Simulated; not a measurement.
# YbGe2Ru2 (I4/mmm): notebook

One crystal, YbGe2Ru2, is run at these levels: PBEsol; tasks: single point.

Program: an electronic-structure code. These are calculated values, not measurements. Logs are shortened: lines on timing, memory, paths and dates and some standing lists are left out, and cuts for length are marked.

### Step 1. The crystal as given

The structure is tetragonal, space group I4/mmm (No. 139). Conventional cell: a = 4.203 Å, b = 4.203 Å, c = 9.763 Å, α = 90.00°, β = 90.00°, γ = 90.00°. Around Yb (site symmetry 4/mmm) lie 10 Ge at 3.21 to 3.66 Å and 8 Ru at 3.22 Å. Ru (site symmetry -4m2) is surrounded by 4 Ge at 2.43 Å. Around Ge (site symmetry 4mm) lie 4 Ru at 2.43 Å and 1 Ge at 2.44 Å.

### Step 2. Single point, PBEsol, collinear spin, program default start

input.yaml reads:

```yaml
crystal:
  lattice:
    - [-2.1015, 2.1015, 4.8815]
    - [2.1015, -2.1015, 4.8815]
    - [2.1015, 2.1015, -4.8815]
  atoms:
    - { symbol: Yb, position: [0.0, 0.0, 0.0] }
    - { symbol: Ru, position: [0.25, 0.75, 0.5] }
    - { symbol: Ru, position: [0.75, 0.25, 0.5] }
    - { symbol: Ge, position: [0.625, 0.625, 0.0] }
    - { symbol: Ge, position: [0.375, 0.375, 0.0] }
hamiltonian:
  xc: pbesol
  pseudopotentials: { kind: paw }
magnetization:
  spin_polarized: true
  initial_magnetization: 0.0
  spin_locking: { lock_magnetization: hard }
kpoints:
  mp_grid: { grid: [8, 8, 8] }
scf:
  occupations: { method: fermi_dirac, width: 0.05 }
  lower_state_search: "off"
output:
  forces: true
  stress: true
  eigenvalues: true
```

Potentials or basis: built-in PAW.

Run with:

```sh
dft run input.yaml --threads 2 --pin off --max-ram 5632MiB --backend cpu --events-out ev --progress --plain --runs-dir out
```

Output:

```text
Warning: output.stress: scf.convergence.dr2_threshold = 1e-7 eV (the SCF's general default) is looser than the 5e-10 eV advised for a printed stress (1e-10 eV for each atom of the cell: 5). What an SCF threshold leaves in a stress goes as its square root, and in the free energy as the threshold itself, and one threshold admits the most on a small cell: of the crystals measured, under no hybrid functional and no lock of the moments, on runs that ended without the residual-converged pass, on stresses that held no estimate of that error, the worst erred by over 100 MPa in a component at 1e-7 eV an atom and by under 5 at 1e-10. Set scf.convergence.dr2_threshold to 5e-10 eV or tighter. The threshold is an SCF's pass mark: one that does not reach it within its budget of iterations ends unconverged, or closes short of it on a stop that the run arms, and scf.convergence.dr2_threshold's page says what that costs each kind of run
Warning: RAYON_NUM_THREADS=2 ignored (pool sized by the plan → 2); use --threads N
Engine: dft, aarch64-unknown-linux-gnu
Pseudopotentials: kind: paw
Pseudopotential: Yb, paw, valence charge 24, recommended cutoff 420 eV (normal), Yb.paw
Pseudopotential: Ru, paw, valence charge 16, recommended cutoff 420 eV (normal), Ru.paw
Pseudopotential: Ge, paw, valence charge 14, recommended cutoff 420 eV (normal), Ge.paw
Functional definition: PBEsol
  exchange = pbesol_x
  correlation = pbesol_c
Crystal: 5 atoms, lattice volume = 86.233 Å³
Basis set: ecut = 420 eV, 1661 PW (Γ), exchange–correlation on 80×80×80 points (8 copies of the dense FFT grid, shifted against one another)
Bands: 51, of which v1, the nominal top of the filled ones, is band 42 counted from 1 (41 counted from 0)
Symmetry: 16 space group operations
Space group: I4/mmm (ITA 139), of the structure as read, at distance tolerance 4.4e-5 Å
k-points: 59 of 512
Non-local potential: Yb, projectors of the file, l = 0: 3, l = 1: 2, l = 2: 2, l = 3: 3
Non-local potential: Ru, projectors of the file, l = 0: 3, l = 1: 2, l = 2: 2, l = 3: 1
Non-local potential: Ge, projectors of the file, l = 0: 2, l = 1: 2, l = 2: 3, l = 3: 1
PAW form: soft (Blöchl's): semilocal exchange-correlation on the pseudo side does not see the compensation charge
PAW frozen core: Yb, regenerated for the run's functional, and the local potential with it (the file was generated under x = pbe(κ = 0.804, μ = 0.2195149727645171), c = pbe(β = 0.06672455060314922))
PAW frozen core: Ru, regenerated for the run's functional, and the local potential with it (the file was generated under x = pbe(κ = 0.804, μ = 0.2195149727645171), c = pbe(β = 0.06672455060314922))
[... 37 lines left out ...]
Magnetization: 0.0000 μB (42.0000 up, 42.0000 down)
Absolute magnetization: 0.0000 μB (∫|ρ↑−ρ↓|)
Spin contamination: 0.0000 ħ² per cell (⟨S²⟩ above its minimum at these occupations)
Per-site moments (μB) at R_I (Å): [(0.0, 1.3252694589592326), (0.0, 1.0024358877871118), (0.0, 1.0024358877871118), (0.0, 1.0024358877871118), (0.0, 1.0024358877871118)]
Free energy (F): -33819.261184 eV
Harris-Foulkes:  -33819.261184 eV  (|F-HF|=8.58e-9)
Internal energy: -33819.207145 eV  (E = F + TS)
E sigma→0 (E₀):  -33819.234164 eV
Entropy (-TS):   -0.054039 eV (-10.808 meV/atom)
Fermi energy:    16.263057 (↑ 16.263057, ↓ 16.263057) eV
--- Per-component energies (eV) ---
  E_band       = -241.730208
  E_kinetic    = 1620.276977
  E_local      = -12511.003035  (includes V_loc(G=0)·N_el)
  E_nonlocal   = 2080.310470
  E_hartree    = 5169.071274
  E_xc         = -696.481070
  E_vxc        = -816.921482  (∫ρ·V_xc dr)
  E_paw        = -17991.509910  (= ΣΔE_a)
  E_vpaw       = -952.532428  (= ΣTr[D̂ρ^β])
  E_aug_tail   = 0.000219  (compensation charges beyond the density's cutoff)
  E_ewald      = -11493.343728
  E_core_change = 3.471658  (= ΣΔE_core)
  E_smearing   = -0.054039  (= −TS)
  E_closure    = 0.000000  (closes the sum)
  Σ components = -33819.261184   (vs F -33819.261184, Δ=0.00e0)
--- Forces (eV/Å), atoms counted from 1 ---
  atom   1  Yb     0.00000000     0.00000000     0.00000000
  atom   2  Ru    -0.00000000    -0.00000000     0.00000000
  atom   3  Ru     0.00000000    -0.00000000     0.00000000
  atom   4  Ge     0.00000000    -0.00000000     0.80253650
  atom   5  Ge     0.00000000    -0.00000000    -0.80253650
  max |Σ_I F_I| component: 1.11e-16 eV/Å
--- Stress (GPa, compression-positive) ---
       -1.745373       0.000000       0.000000
        0.000000      -1.745373       0.000000
       -0.000000      -0.000000       2.360797
  P = ⅓ Tr σ = -0.3766 GPa (-3.766 kbar)
--- Band table (eV; the first three rows and the last of 118) ---
  k-point 0 ↑: bands = ["-55.6580", "-55.6237", "-34.9509", "-25.8592", "-25.8592", "-25.6631", "-25.6631", "-25.6585", "-25.6123", "-7.8313", "-7.7519", "-7.7519", "-7.6689", "-7.6640", "-7.6540", "-7.6429", "-7.6429", "-7.6322", "-7.5962", "-7.2546", "-7.2546", "-7.1680", "5.1343", "8.3972", "10.7596", "12.4245", "12.4245", "12.8949", "14.1657", "14.8044", "14.8044", "15.3367", "15.6412", "15.9066", "15.9066", "15.9580", "15.9853", "16.0106", "16.0106", "16.2300", "16.3122", "16.3122", "16.4079", "17.0243", "17.6681", "19.6168", "19.6168", "19.8724", "20.5951", "21.6556", "23.2158"]
  k-point 1 ↑: bands = ["-55.6555", "-55.6262", "-34.9507", "-25.8633", "-25.8280", "-25.6963", "-25.6603", "-25.6547", "-25.6154", "-7.8318", "-7.7543", "-7.7494", "-7.6693", "-7.6633", "-7.6615", "-7.6448", "-7.6445", "-7.6332", "-7.5932", "-7.2598", "-7.2598", "-7.1691", "5.3607", "8.4666", "11.0063", "11.9781", "12.5755", "13.1288", "13.8138", "14.2784", "15.2434", "15.3532", "15.5386", "15.7663", "15.8400", "15.9674", "15.9779", "16.0006", "16.0088", "16.0696", "16.1802", "16.1838", "16.2381", "16.8729", "18.0029", "18.4747", "20.2315", "20.2836", "21.4189", "22.2699", "22.7568"]
  k-point 2 ↑: bands = ["-55.6493", "-55.6322", "-34.9501", "-25.8731", "-25.7757", "-25.7522", "-25.6534", "-25.6458", "-25.6229", "-7.8325", "-7.7602", "-7.7494", "-7.6697", "-7.6695", "-7.6616", "-7.6488", "-7.6486", "-7.6382", "-7.5874", "-7.2742", "-7.2724", "-7.1681", "5.8878", "8.6264", "11.0302", "12.0614", "12.9476", "13.0173", "13.5331", "13.5821", "15.0522", "15.2100", "15.4381", "15.6316", "15.6526", "15.8326", "15.9615", "15.9870", "15.9878", "16.0312", "16.0755", "16.0865", "16.1586", "16.6456", "17.9692", "18.2544", "20.6391", "21.5282", "21.6980", "22.0801", "22.1298"]
  k-point 58 ↓: bands = ["-55.6580", "-55.6237", "-34.9511", "-25.8593", "-25.8593", "-25.6631", "-25.6631", "-25.6579", "-25.6120", "-7.8306", "-7.7509", "-7.7509", "-7.6775", "-7.6558", "-7.6454", "-7.6443", "-7.6443", "-7.6408", "-7.5877", "-7.2527", "-7.2527", "-7.1914", "6.0543", "6.9915", "10.9373", "12.6194", "12.6194", "12.9288", "13.7198", "14.0339", "14.0339", "14.3695", "15.8704", "15.8704", "15.9124", "15.9837", "16.0265", "16.0283", "16.0283", "16.4220", "16.7597", "16.7597", "17.6677", "17.7411", "19.2589", "19.9253", "20.1857", "20.5067", "21.6162", "21.6162", "22.5818"]
```

Wall time 22 s (2 threads of Arm Neoverse V1, shared host); peak memory 0.64 GiB.

Results:

- Free energy: -33819.2612 eV
- Pressure: -0.4 GPa
- Largest force: 0.803 eV/Å
- Net moment: 0.00 μB per cell
- Absolute moment: 0.00 μB per cell

Forces on the atoms (eV/Å):
```
Yb   0.000  0.000  0.000
Ru   0.000  0.000  0.000
Ru   0.000  0.000  0.000
Ge   0.000  0.000  0.803
Ge   0.000  0.000 -0.803
```

Stress tensor (GPa, compression positive):
```
-1.75  0.00  0.00
 0.00 -1.75  0.00
 0.00  0.00  2.36
```

Caveat: spin-orbit coupling is left out, which moves the levels of the heavy elements; the cell's inner coordinates are idealised or old, which leaves forces on the atoms; the total moment is fixed, so each spin has its own Fermi level; without U or exact exchange the f levels are misplaced, which can close gaps and shift moments and volumes; the PAW data sets come from PBE, with cores solved anew for the run's functional, which leaves a small shift of forces and pressure; the thresholds are loose for stress. The state reached can hang on the start; a lower one may exist.

### Step 3. Single point, PBEsol, collinear spin, ferromagnetic start

Changes to input.yaml since step 2:

```diff
@@ -6,5 +6,5 @@
   atoms:
-    - { symbol: Yb, position: [0.0, 0.0, 0.0] }
-    - { symbol: Ru, position: [0.25, 0.75, 0.5] }
-    - { symbol: Ru, position: [0.75, 0.25, 0.5] }
+    - { symbol: Yb, position: [0.0, 0.0, 0.0], spin: 0.2666666667 }
+    - { symbol: Ru, position: [0.25, 0.75, 0.5], spin: 0.2666666667 }
+    - { symbol: Ru, position: [0.75, 0.25, 0.5], spin: 0.2666666667 }
     - { symbol: Ge, position: [0.625, 0.625, 0.0] }
@@ -16,3 +16,3 @@
   spin_polarized: true
-  initial_magnetization: 0.0
+  initial_magnetization: 0.8
   spin_locking: { lock_magnetization: hard }
```

Potentials or basis: built-in PAW.

Run with:

```sh
dft run input.yaml --threads 2 --pin off --max-ram 5632MiB --backend cpu --events-out ev --progress --plain --runs-dir out
```

Output:

```text
Warning: output.stress: scf.convergence.dr2_threshold = 1e-7 eV (the SCF's general default) is looser than the 5e-10 eV advised for a printed stress (1e-10 eV for each atom of the cell: 5). What an SCF threshold leaves in a stress goes as its square root, and in the free energy as the threshold itself, and one threshold admits the most on a small cell: of the crystals measured, under no hybrid functional and no lock of the moments, on runs that ended without the residual-converged pass, on stresses that held no estimate of that error, the worst erred by over 100 MPa in a component at 1e-7 eV an atom and by under 5 at 1e-10. Set scf.convergence.dr2_threshold to 5e-10 eV or tighter. The threshold is an SCF's pass mark: one that does not reach it within its budget of iterations ends unconverged, or closes short of it on a stop that the run arms, and scf.convergence.dr2_threshold's page says what that costs each kind of run
Warning: RAYON_NUM_THREADS=2 ignored (pool sized by the plan → 2); use --threads N
[... 8 set-up lines as earlier in the session ...]
Crystal: 5 atoms, lattice volume = 86.233 Å³
Basis set: ecut = 420 eV, 1661 PW (Γ), exchange–correlation on 80×80×80 points (8 copies of the dense FFT grid, shifted against one another)
Bands: 51, of which v1, the nominal top of the filled ones, is band 42 counted from 1 (41 counted from 0)
[... 2 set-up lines as earlier in the session ...]
Magnetic group: BNS 139.531 (UNI 1191), of the structure as read, at distance tolerance 4.4e-5 Å
k-points: 59 of 512
[... 6 set-up lines as earlier in the session ...]
PAW frozen core: Ge, regenerated for the run's functional, and the local potential with it (the file was generated under x = pbe(κ = 0.804, μ = 0.2195149727645171), c = pbe(β = 0.06672455060314922))
PAW one-centre angular grid: Yb, 590 points (default); XC on 64 Gauss nodes
PAW one-centre angular grid: Ru, 590 points (default); XC on 64 Gauss nodes
PAW one-centre angular grid: Ge, 590 points (default); XC on 64 Gauss nodes
Initial density: superposition of atomic densities (chi_scale 0.1, normalization cell)
[... 24 lines left out ...]
iter 20 did not close the SCF: its close was put off for a magnetic moment that had not settled (scf_convergence_deferred on its scf_iter line)
SCF iter  20: F=-33819.225822 eV  HF=-33819.225822 eV  |F-HF|=4.33e-9  |Δ(HF+E_count)|=   9.35e-9  Δρ=2.22e-6 (↑1.05e-6 ↓2.22e-6)  dr2=7.39e-9  dr2_m=6.68e-10  M=0.800 μB ∫|m|=0.804 μB  β_m=0.81  ethr=1.19e-10  ⟨swp⟩=11.1  Hψ=26180  notcnv=0
iter 21 did not close the SCF: its close was put off for a magnetic moment that had not settled (scf_convergence_deferred on its scf_iter line)
SCF iter  21: F=-33819.225822 eV  HF=-33819.225822 eV  |F-HF|=5.37e-8  |Δ(HF+E_count)|=  4.22e-10  Δρ=5.56e-6 (↑1.01e-6 ↓5.56e-6)  dr2=3.92e-8  dr2_m=4.28e-9  M=0.800 μB ∫|m|=0.804 μB  β_m=0.81  ethr=8.80e-12  ⟨swp⟩=2.1  Hψ=20514  notcnv=0
SCF iter  22: F=-33819.225822 eV  HF=-33819.225822 eV  |F-HF|=6.84e-10  |Δ(HF+E_count)|=   1.86e-9  Δρ=4.90e-7 (↑2.09e-7 ↓4.90e-7)  dr2=5.41e-10  dr2_m=4.33e-11  M=0.800 μB ∫|m|=0.804 μB  ethr=8.80e-12  ⟨swp⟩=2.7  Hψ=18313  notcnv=0
SCF 1 converged in 22 iterations: F = -33819.225822 eV  dr2 = 5.41e-10
SCF converged after 22 iterations
Stability checked in part: among states of this total moment the steps that led to this state did not find it unstable. No probe was made; neither looks for a lower state of another moment (fixed_total_moment; see scf.lower_state_search)
Magnetization: 0.8000 μB (42.4000 up, 41.6000 down)
Absolute magnetization: 0.8038 μB (∫|ρ↑−ρ↓|, with the PAW one-centre terms)
Spin contamination: 0.0020 ħ² per cell (⟨S²⟩ above its minimum at these occupations)
Per-site moments (μB) at R_I (Å): [(0.3036483556461121, 1.3252694589592326), (0.17550644194402604, 1.0024358877871118), (0.1755064419440261, 1.0024358877871118), (0.005115823404467683, 1.0024358877871118), (0.005115823404467617, 1.0024358877871118)]
Free energy (F): -33819.225822 eV
Harris-Foulkes:  -33819.225822 eV  (|F-HF|=6.84e-10)
Internal energy: -33819.167040 eV  (E = F + TS)
E sigma→0 (E₀):  -33819.196431 eV
Entropy (-TS):   -0.058783 eV (-11.757 meV/atom)
Fermi energy:    16.287219 (↑ 16.401995, ↓ 16.172443) eV
--- Per-component energies (eV) ---
  E_band       = -243.979451
  E_kinetic    = 1620.549481
  E_local      = -12507.525663  (includes V_loc(G=0)·N_el)
  E_nonlocal   = 2078.717000
  E_hartree    = 5166.152601
  E_xc         = -696.684078
  E_vxc        = -817.183563  (∫ρ·V_xc dr)
  E_paw        = -17990.504531  (= ΣΔE_a)
  E_vpaw       = -950.842476  (= ΣTr[D̂ρ^β])
  E_aug_tail   = 0.000219  (compensation charges beyond the density's cutoff)
  E_ewald      = -11493.343728
  E_core_change = 3.471658  (= ΣΔE_core)
  E_smearing   = -0.058783  (= −TS)
  E_closure    = 0.000000  (closes the sum)
  Σ components = -33819.225822   (vs F -33819.225822, Δ=0.00e0)
--- Forces (eV/Å), atoms counted from 1 ---
  atom   1  Yb     0.00000000    -0.00000000     0.00000000
  atom   2  Ru     0.00000000    -0.00000000     0.00000000
  atom   3  Ru     0.00000000    -0.00000000     0.00000000
  atom   4  Ge     0.00000000    -0.00000000     0.75021046
  atom   5  Ge    -0.00000000     0.00000000    -0.75021046
  max |Σ_I F_I| component: 6.94e-18 eV/Å
--- Stress (GPa, compression-positive) ---
       -1.835450       0.000000       0.000000
        0.000000      -1.835450       0.000000
       -0.000000       0.000000       2.754626
  P = ⅓ Tr σ = -0.3054 GPa (-3.054 kbar)
--- Band table (eV; the first three rows and the last of 118) ---
  k-point 0 ↑: bands = ["-55.7285", "-55.6943", "-35.1072", "-25.9378", "-25.9378", "-25.7422", "-25.7422", "-25.7211", "-25.6750", "-7.8198", "-7.7440", "-7.7440", "-7.6584", "-7.6535", "-7.6427", "-7.6318", "-7.6318", "-7.6209", "-7.5917", "-7.3686", "-7.3686", "-7.2937", "5.1254", "8.3759", "10.7371", "12.3790", "12.3790", "12.8496", "14.1162", "14.7601", "14.7601", "15.2168", "15.6054", "15.6453", "15.6453", "15.7327", "15.7524", "15.7689", "15.7689", "16.0437", "16.2610", "16.2610", "16.3106", "16.9813", "17.6101", "19.5761", "19.5761", "19.8348", "20.5459", "21.6081", "23.1688"]
  k-point 1 ↑: bands = ["-55.7259", "-55.6967", "-35.1069", "-25.9418", "-25.9067", "-25.7753", "-25.7394", "-25.7174", "-25.6781", "-7.8204", "-7.7469", "-7.7402", "-7.6589", "-7.6538", "-7.6528", "-7.6341", "-7.6334", "-7.6222", "-7.5871", "-7.3730", "-7.3713", "-7.2959", "5.3523", "8.4470", "10.9837", "11.9380", "12.5316", "13.0816", "13.7568", "14.2432", "15.1882", "15.2610", "15.4233", "15.6034", "15.6631", "15.7422", "15.7513", "15.7597", "15.7970", "15.8822", "16.0072", "16.0501", "16.1832", "16.8218", "17.9491", "18.4287", "20.1917", "20.2419", "21.3739", "22.2053", "22.7118"]
  k-point 2 ↑: bands = ["-55.7198", "-55.7027", "-35.1064", "-25.9516", "-25.8545", "-25.8310", "-25.7325", "-25.7084", "-25.6856", "-7.8214", "-7.7541", "-7.7383", "-7.6667", "-7.6594", "-7.6510", "-7.6389", "-7.6375", "-7.6286", "-7.5780", "-7.3841", "-7.3820", "-7.2959", "5.8811", "8.6111", "11.0005", "12.0323", "12.9082", "12.9869", "13.4857", "13.5158", "14.9885", "15.1346", "15.3146", "15.5371", "15.5449", "15.7191", "15.7309", "15.7363", "15.7931", "15.7984", "15.8540", "15.8618", "16.0305", "16.5839", "17.9271", "18.2016", "20.5945", "21.4780", "21.6381", "22.0333", "22.0841"]
  k-point 58 ↓: bands = ["-55.5917", "-55.5573", "-34.9842", "-25.7908", "-25.7908", "-25.5941", "-25.5941", "-25.5857", "-25.5397", "-7.8171", "-7.7383", "-7.7383", "-7.6641", "-7.6424", "-7.6327", "-7.6310", "-7.6310", "-7.6282", "-7.5750", "-7.2827", "-7.2827", "-7.2196", "6.0811", "7.0097", "10.9805", "12.6741", "12.6741", "12.9663", "13.7652", "14.0725", "14.0725", "14.4178", "15.8685", "15.8685", "15.9004", "15.9360", "15.9784", "16.0077", "16.0077", "16.5058", "16.8109", "16.8109", "17.7154", "17.7622", "19.2975", "19.9474", "20.1856", "20.5376", "21.6251", "21.6251", "22.6212"]
```

It took 41 s on 2 threads of Arm Neoverse V1, shared host; peak memory 0.67 GiB.

What came out:

| Quantity | Value |
| --- | --- |
| Free energy | -33819.2258 eV |
| Pressure | -0.3 GPa |
| Largest force | 0.750 eV/Å |
| Net moment | 0.80 μB per cell |
| Absolute moment | 0.80 μB per cell |
| Site moments | Yb +0.30; Ru +0.18; Ge +0.01 μB |

Forces on the atoms (eV/Å):
```
Yb   0.000  0.000  0.000
Ru   0.000  0.000  0.000
Ru   0.000  0.000  0.000
Ge   0.000  0.000  0.750
Ge   0.000  0.000 -0.750
```

Stress tensor (GPa, compression positive):
```
-1.84  0.00  0.00
 0.00 -1.84  0.00
 0.00  0.00  2.75
```

Caveat: spin-orbit coupling is left out, which moves the levels of the heavy elements; the cell's inner coordinates are idealised or old, which leaves forces on the atoms; the total moment is fixed, so each spin has its own Fermi level; without U or exact exchange the f levels are misplaced, which can close gaps and shift moments and volumes; the PAW data sets come from PBE, with cores solved anew for the run's functional, which leaves a small shift of forces and pressure; the thresholds are loose for stress. The state reached can hang on the start; a lower one may exist.

(Continued in part 2 of 2.)
